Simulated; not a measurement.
Crystal: TaCo.

```
Ta Co
1.0
     3.06840    0.00000    0.00000
     0.00000    3.06840    0.00000
     0.00000    0.00000    3.06840
Ta Co
1 1
Cartesian
  0.0000 0.0000 0.0000
  1.5342 1.5342 1.5342
```

The cell comes from a database or a generator and needn't be the stable form of this composition.

Program: an electronic-structure code. Alike in all runs: potentials or basis built-in PAW; cell as given.

Q: Order these runs on this cell by their pressure, lowest first.
A. level BLYP; spin collinear, ferromagnetic start; k mesh 9 × 9 × 9; cutoff (eV) 420; smearing methfessel-paxton 0.1 eV; mesh quality not flagged
B. level LDA; spin collinear, ferromagnetic start; k mesh 5 × 5 × 5; cutoff (eV) 420; smearing fermi-dirac 0.05 eV; points for each segment of the path 14; mesh quality coarse
C. level PBEsol; spin non-collinear, ferromagnetic start, SOC; k mesh 9 × 9 × 9; cutoff (eV) 420; smearing fermi-dirac 0.05 eV; points for each segment of the path 14; mesh quality not flagged
D. level r2SCAN; spin collinear, ferromagnetic start; k mesh 5 × 5 × 5; cutoff (eV) 500; smearing fermi-dirac 0.05 eV; points for each segment of the path 14; mesh quality coarse

A: B (-14.5 GPa), C (-6.4 GPa), D (0.2 GPa), A (9.5 GPa).

Caveats: some runs use coarse meshes; the PAW data sets come from PBE, with cores solved anew for the run's functional, which leaves a small shift of forces and pressure; the potentials were made for another functional, which shifts forces and pressure (some runs); the magnetic or orbital state may not be the lowest (some runs).

Not every run made on this cell is shown here.

Run times: 4 timed runs behind this (inputs of 2 atoms) needed 2.4 to 33 s of wall time each, on 2 threads of Arm Neoverse V2. Of these: LDA band structure, 2.4 s; r2SCAN band structure, 4 s; PBEsol band structure with spin-orbit coupling, 33 s. Launch command: `dft run input.yaml --threads 2 --pin off --max-ram 5632MiB --backend cpu --events-out ev --progress --plain --runs-dir out`. Each time covers all that its run computed. The hosts were shared with other jobs. The program was a development build.
